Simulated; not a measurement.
# MgIn2N2: a single-point run

The task is a single-point run on MgIn2N2. The structure is shown as the input types it.

Method: density functional or hybrid calculation with the settings of its input, plane waves (as first typed).

1 further run of the same task is left out (it didn't finish). Runs told in other sessions of the task aren't counted.

### 1 The structure to begin with

The structure is trigonal, space group R-3m (No. 166). Conventional cell: a = 3.305 Å, b = 3.305 Å, c = 23.080 Å, α = 90.00°, β = 90.00°, γ = 120.00°. Around Mg (site symmetry -3m) lie 6 N at 2.31 Å. Around In (site symmetry 3m) lie 3 N at 2.22 Å. N (site symmetry 3m) has 3 In at 2.22 Å and 3 Mg at 2.31 Å in its first shell of neighbours.

Structure file:

```cif
data_structure
_symmetry_space_group_name_H-M 'R-3m:H'
_symmetry_Int_Tables_number 166
_cell_length_a 3.3052
_cell_length_b 3.3052
_cell_length_c 23.0805
_cell_angle_alpha 90.000
_cell_angle_beta 90.000
_cell_angle_gamma 120.000
_cell_volume 218.36
loop_
_atom_site_label
_atom_site_type_symbol
_atom_site_symmetry_multiplicity
_atom_site_Wyckoff_symbol
_atom_site_fract_x
_atom_site_fract_y
_atom_site_fract_z
_atom_site_occupancy
Mg1 Mg 3 a 0.00000 0.00000 0.00000 1
In1 In 6 c 0.66667 0.33333 0.77248 1
N1 N 6 c 0.33333 0.66667 0.94353 1
```

### 2 The run

File input.yaml:

```yaml
crystal:
  lattice:
    - [1.652608636, 0.9541340409, 7.6934971924]
    - [-1.652608636, 0.9541340409, 7.6934971924]
    - [0.0, -1.9082680818, 7.6934971924]
  atoms:
    - { symbol: Mg, position: [0.0, 0.0, 0.0] }
    - { symbol: In, position: [0.4391451762, 0.4391451762, 0.4391451762] }
    - { symbol: In, position: [0.5608548238, 0.5608548238, 0.5608548238] }
    - { symbol: "N", position: [0.2768625334, 0.2768625334, 0.2768625334] }
    - { symbol: "N", position: [0.7231374666, 0.7231374666, 0.7231374666] }
kpoints:
  mp_grid: { grid: [6, 6, 6] }
hamiltonian:
  xc: pbe
scf:
  occupations: { method: fixed }
  n_extra_bands: 5
  max_iter: 69
output:
  forces: true
  stress: true
  eigenvalues: true
basis:
  ecutrho_ratio: 2
```

On the command line:

```console
dft run input.yaml --threads 4 --pin off --max-ram 4608MiB --backend cpu --events-out ev --progress --plain --runs-dir out
```

What it wrote:

```text
Warning: basis.ecutrho_ratio = 2 (ecutrho = 840 eV) is below the records' recommended 1680 eV
settings of this run that can trade accuracy for cost: basis.ecutrho_ratio < 4. Do not mix this run's numbers with those of runs without the same settings; the input reference describes each key
Warning: RAYON_NUM_THREADS=4 ignored (pool sized by the plan → 4); use --threads N
basis.fft_grid_basis auto: the FFT boxes are laid along the combinations [[1, 0, -1], [0, 1, -1], [0, 0, 1]] of the cell's own vectors, 3.305, 3.305 and 7.927 Å long. The dense box has 20×20×48 points. Along the cell's own vectors, as sized, it would have 48×48×48, 5.76 times as many. Of the 12 symmetry operations that the crystal satisfies within crystal.symmetry.tolerance (time reversal apart; of a slab, those that keep its plane) the dense box along the cell's own vectors carries 12, and the one as laid loses 8 of those. basis.fft_grid_basis: typed keeps the cell's own vectors: state it where this run's energies or levels are differenced outside the engine with another run's, or held beside a run that keeps those vectors.
scf.n_extra_bands = 5 over 23 filled bands (N_el = 46.0): the run solves 28 bands
Engine: dft, x86_64-unknown-linux-gnu
Pseudopotentials: kind: paw
Pseudopotential: Mg, paw, valence charge 10, recommended cutoff 420 eV (normal), Mg.paw
Pseudopotential: In, paw, valence charge 13, recommended cutoff 420 eV (normal), In.paw
Pseudopotential: N, paw, valence charge 5, recommended cutoff 420 eV (normal), N.paw
Functional definition: PBE
  parameter kappa = 0.804
  parameter beta = 0.06672455060314922
  exchange = pbe_x(kappa = kappa, mu = beta*pi^2/3)
  correlation = pbe_c(beta = beta)
Crystal: 5 atoms, lattice volume = 72.787 Å³
Basis set: ecut = 420 eV, 1441 PW (Γ), FFT grids on a1−a3, a2−a3, a3, exchange–correlation on 40×40×96 points (8 copies of the dense FFT grid, shifted against one another)
Bands: 28, of which v1, the nominal top of the filled ones, is band 23 counted from 1 (22 counted from 0)
Symmetry: 12 space group operations
Space group: R-3m (ITA 166), of the structure as read, at distance tolerance 4.2e-5 Å
k-points: 32 of 216
Non-local potential: Mg, projectors of the file, l = 0: 3, l = 1: 2, l = 2: 1
Non-local potential: In, projectors of the file, l = 0: 2, l = 1: 2, l = 2: 2, l = 3: 2
Non-local potential: N, projectors of the file, l = 0: 2, l = 1: 2, l = 2: 1
PAW form: soft (Blöchl's): semilocal exchange-correlation on the pseudo side does not see the compensation charge
PAW one-centre angular grid: Mg, 110 points (default); XC on 64 Gauss nodes
PAW one-centre angular grid: In, 590 points (default); XC on 64 Gauss nodes
PAW one-centre angular grid: N, 110 points (default); XC on 64 Gauss nodes
Initial density: superposition of atomic densities (neutral atoms: chi_scale 0, normalization atom), corrected by the library's trained network
Initial wavefunctions: pseudopotential atomic-orbital guess
Functional: x = pbe(κ = 0.804, μ = 0.2195149727645171), c = pbe(β = 0.06672455060314922)
SCF iter   1: F=—  HF=-13888.200804 eV  |F-HF|=—  |Δ(HF+E_count)|=         —  Δρ=1.66e-3  dr2=2.65e-3  ethr=1.77e-3  ⟨swp⟩=4.7  Hψ=3596  notcnv=0  defer=96
preconditioner: auto → Resta (q_TF=auto, 2.527 Å⁻¹)  ε∞=4.3  [insulator: Δε(μ)=0.287 eV  Ē_g=14.740 eV  n_scr=24 (ndim 8)  ℏωp=26.8 eV  f_vac=0.000  ε∞_Penn≈4.3]
SCF iter   2: F=—  HF=-13888.200504 eV  |F-HF|=—  |Δ(HF+E_count)|=   2.99e-4  Δρ=9.75e-4  dr2=9.24e-4  ethr=5.75e-6  ⟨swp⟩=2.0  Hψ=1901  notcnv=0  defer=96
SCF iter   3: F=—  HF=-13888.200490 eV  |F-HF|=—  |Δ(HF+E_count)|=   1.45e-5  Δρ=2.82e-4  dr2=7.82e-5  ethr=2.01e-6  ⟨swp⟩=2.0  Hψ=1152  notcnv=0  defer=96
SCF iter   4: F=—  HF=-13888.200516 eV  |F-HF|=—  |Δ(HF+E_count)|=   2.61e-5  Δρ=1.04e-4  dr2=1.20e-5  ethr=1.70e-7  ⟨swp⟩=2.0  Hψ=1598  notcnv=0  defer=48
SCF iter   5: F=—  HF=-13888.200516 eV  |F-HF|=—  |Δ(HF+E_count)|=   2.22e-7  Δρ=5.80e-5  dr2=3.13e-6  ethr=2.61e-8  ⟨swp⟩=2.0  Hψ=1557  notcnv=0  defer=46
SCF iter   6: F=-13888.200516 eV  HF=-13888.200516 eV  |F-HF|=4.81e-8  |Δ(HF+E_count)|=   1.93e-7  Δρ=1.38e-5  dr2=8.44e-8  ethr=2.17e-10  ⟨swp⟩=9.4  Hψ=5240  notcnv=0
SCF 1 converged in 6 iterations: F = -13888.200516 eV  dr2 = 8.44e-8
SCF converged after 6 iterations
Free energy (F): -13888.200516 eV
Harris-Foulkes:  -13888.200516 eV  (|F-HF|=4.81e-8)
Internal energy: -13888.200516 eV  (E = F + TS)
E sigma→0 (E₀):  -13888.200516 eV
Fermi energy:    10.371662 eV
--- Per-component energies (eV) ---
  E_band       = -285.291998
  E_kinetic    = 825.036571
  E_local      = -3887.249491  (includes V_loc(G=0)·N_el)
  E_nonlocal   = 922.602510
  E_hartree    = 1460.793042
  E_xc         = -581.117343
  E_vxc        = -390.893215  (∫ρ·V_xc dr)
  E_paw        = -8858.887145  (= ΣΔE_a)
  E_vpaw       = -676.384324  (= ΣTr[D̂ρ^β])
  E_aug_tail   = 0.005677  (compensation charges beyond the density's cutoff)
  E_ewald      = -3769.384336
  E_smearing   = -0.000000  (= −TS)
  E_closure    = 0.000000  (closes the sum)
  Σ components = -13888.200516   (vs F -13888.200516, Δ=0.00e0)
--- Forces (eV/Å), atoms counted from 1 ---
  atom   1  Mg     0.00000000     0.00000000     0.00000000
  atom   2  In     0.00000000     0.00000000     0.21964398
  atom   3  In     0.00000000    -0.00000000    -0.21964398
  atom   4  N     -0.00000000     0.00000000     0.19938774
  atom   5  N      0.00000000    -0.00000000    -0.19938774
  max |Σ_I F_I| component: 2.78e-17 eV/Å
--- Stress (GPa, compression-positive) ---
        3.602202       0.000000       0.000000
        0.000000       3.602202       0.000000
        0.000000       0.000000       3.460711
  P = ⅓ Tr σ = 3.5550 GPa (35.550 kbar)
--- Band table (eV; the first three rows and the last of 32) ---
  k-point 0: bands = ["-64.1410", "-30.9263", "-30.8754", "-30.8754", "-4.3497", "-3.9114", "-3.6313", "-3.4499", "-3.4499", "-3.4285", "-3.4285", "-3.2641", "-3.2641", "-3.0752", "-3.0752", "-2.8794", "3.2777", "7.1059", "8.1452", "9.7621", "9.7621", "10.0452", "10.0452", "12.4817", "13.5253", "16.1143", "19.4640", "19.4640"]
  k-point 1: bands = ["-64.1407", "-30.9255", "-30.8799", "-30.8765", "-4.3816", "-4.1001", "-3.6241", "-3.3737", "-3.3722", "-3.3580", "-3.3267", "-3.2568", "-3.1230", "-3.0878", "-3.0128", "-2.4687", "3.7566", "6.7473", "7.9179", "9.0101", "9.2715", "9.4671", "9.7831", "12.8415", "14.8205", "16.6853", "17.2528", "18.8125"]
  k-point 2: bands = ["-64.1401", "-30.9240", "-30.8890", "-30.8787", "-4.4842", "-4.3668", "-3.5597", "-3.4585", "-3.3603", "-3.3328", "-3.2033", "-3.1260", "-3.0857", "-2.9726", "-2.0873", "-1.6581", "4.8988", "5.4415", "6.3905", "8.4916", "8.9414", "9.2593", "9.7029", "12.9385", "13.7363", "15.3086", "17.4665", "17.7739"]
  k-point 31: bands = ["-64.1410", "-30.9263", "-30.8754", "-30.8754", "-4.3150", "-4.0076", "-3.4492", "-3.4492", "-3.4296", "-3.4296", "-3.3696", "-3.2649", "-3.2649", "-3.1305", "-3.0738", "-3.0738", "3.8358", "5.6051", "9.7361", "9.7361", "10.0703", "10.0703", "10.3717", "10.6648", "13.8746", "16.6402", "19.7632", "19.7632"]
settings of this run that can trade accuracy for cost: basis.ecutrho_ratio < 4. Do not mix this run's numbers with those of runs without the same settings; the input reference describes each key
```

Run time: 3.7 s. Hardware: 4 threads of Intel Xeon at 2.50GHz (Skylake/Cascade Lake), shared host; peak memory 0.44 GiB.

### 3 Can this be trusted?

The program finished normally, with warnings (cutoff below recommended). Its log warns: «basis.ecutrho_ratio = 2 (ecutrho = 840 eV) is below the records' recommended 1680 eV»

Look at the input: basis.ecutrho_ratio is 2. The density cutoff must be at least four times the energy cutoff of the waves.

To check: delete basis.ecutrho_ratio (the default then holds).

### 4 A check with that setting changed

Other changes include scf.max_iter.

Edit input.yaml of step 2 so:

```diff
@@ -18,3 +18,2 @@
   n_extra_bands: 5
-  max_iter: 69
 output:
@@ -23,3 +22 @@
   eigenvalues: true
-basis:
-  ecutrho_ratio: 2
```

On the command line:

```console
dft run input.yaml --threads 4 --pin off --max-ram 4608MiB --backend cpu --events-out ev --progress --plain --runs-dir out
```

Excerpt of the output:

```text
[...]
Basis set: ecut = 420 eV, 1441 PW (Γ), FFT grids on a1−a3, a2−a3, a3, exchange–correlation on 48×48×108 points (8 copies of the dense FFT grid, shifted against one another)
[...]
k-points: 32 of 216
[...]
SCF iter   1: F=—  HF=-13888.199213 eV  |F-HF|=—  |Δ(HF+E_count)|=         —  Δρ=1.67e-3  dr2=2.65e-3  ethr=1.77e-3  ⟨swp⟩=4.7  Hψ=3599  notcnv=0  defer=95
preconditioner: auto → Resta (q_TF=auto, 2.527 Å⁻¹)  ε∞=4.3  [insulator: Δε(μ)=0.286 eV  Ē_g=14.740 eV  n_scr=24 (ndim 8)  ℏωp=26.8 eV  f_vac=0.000  ε∞_Penn≈4.3]
SCF iter   2: F=—  HF=-13888.198954 eV  |F-HF|=—  |Δ(HF+E_count)|=   2.59e-4  Δρ=9.78e-4  dr2=9.24e-4  ethr=5.76e-6  ⟨swp⟩=2.0  Hψ=1900  notcnv=0  defer=96
[...]
SCF iter   5: F=—  HF=-13888.198937 eV  |F-HF|=—  |Δ(HF+E_count)|=   6.60e-7  Δρ=6.18e-5  dr2=3.66e-6  ethr=2.38e-8  ⟨swp⟩=2.0  Hψ=1568  notcnv=0  defer=44
SCF iter   6: F=-13888.198937 eV  HF=-13888.198937 eV  |F-HF|=4.63e-8  |Δ(HF+E_count)|=   3.58e-7  Δρ=1.43e-5  dr2=8.83e-8  ethr=2.17e-10  ⟨swp⟩=9.6  Hψ=5299  notcnv=0
[...]
SCF converged after 6 iterations
Free energy (F): -13888.198937 eV
[...]
E sigma→0 (E₀):  -13888.198937 eV
Fermi energy:    10.371604 eV
[...]
  P = ⅓ Tr σ = 3.4771 GPa (34.771 kbar)
[...]
```

It took 2.5 s on 4 threads of Intel Xeon at 2.50GHz (Skylake/Cascade Lake), shared host; peak memory 0.42 GiB.

```tsv
run	ending	energy change	pressure (GPa)	gap (eV)	force (eV/Å)	cycles	time
first try	converged	-0.3 meV/atom	3.6	0.29	0.22	6	3.7 s
second try	converged	0	3.5	0.29	0.22	6	2.5 s
```

### 5 Outcome

| quantity | value |
| --- | --- |
| first try | converged, 6 SCF cycles |
| setting under test | ecutrho_ratio 2 |
| second try | converged, 6 SCF cycles |
| energy (zero set by the potentials) | -13888.1989 eV |
| pressure | 3.48 GPa |
| gap on the mesh | 0.29 eV |
| largest force | 0.219 eV/Å |

In words: Both runs end at the same energy: the doubtful setting did not spoil the result here. The largest force in the second run is 0.219 eV/Å, so the atoms are not at their relaxed places.

Spin-orbit coupling is left out, though the cell holds In; it can move the gap.
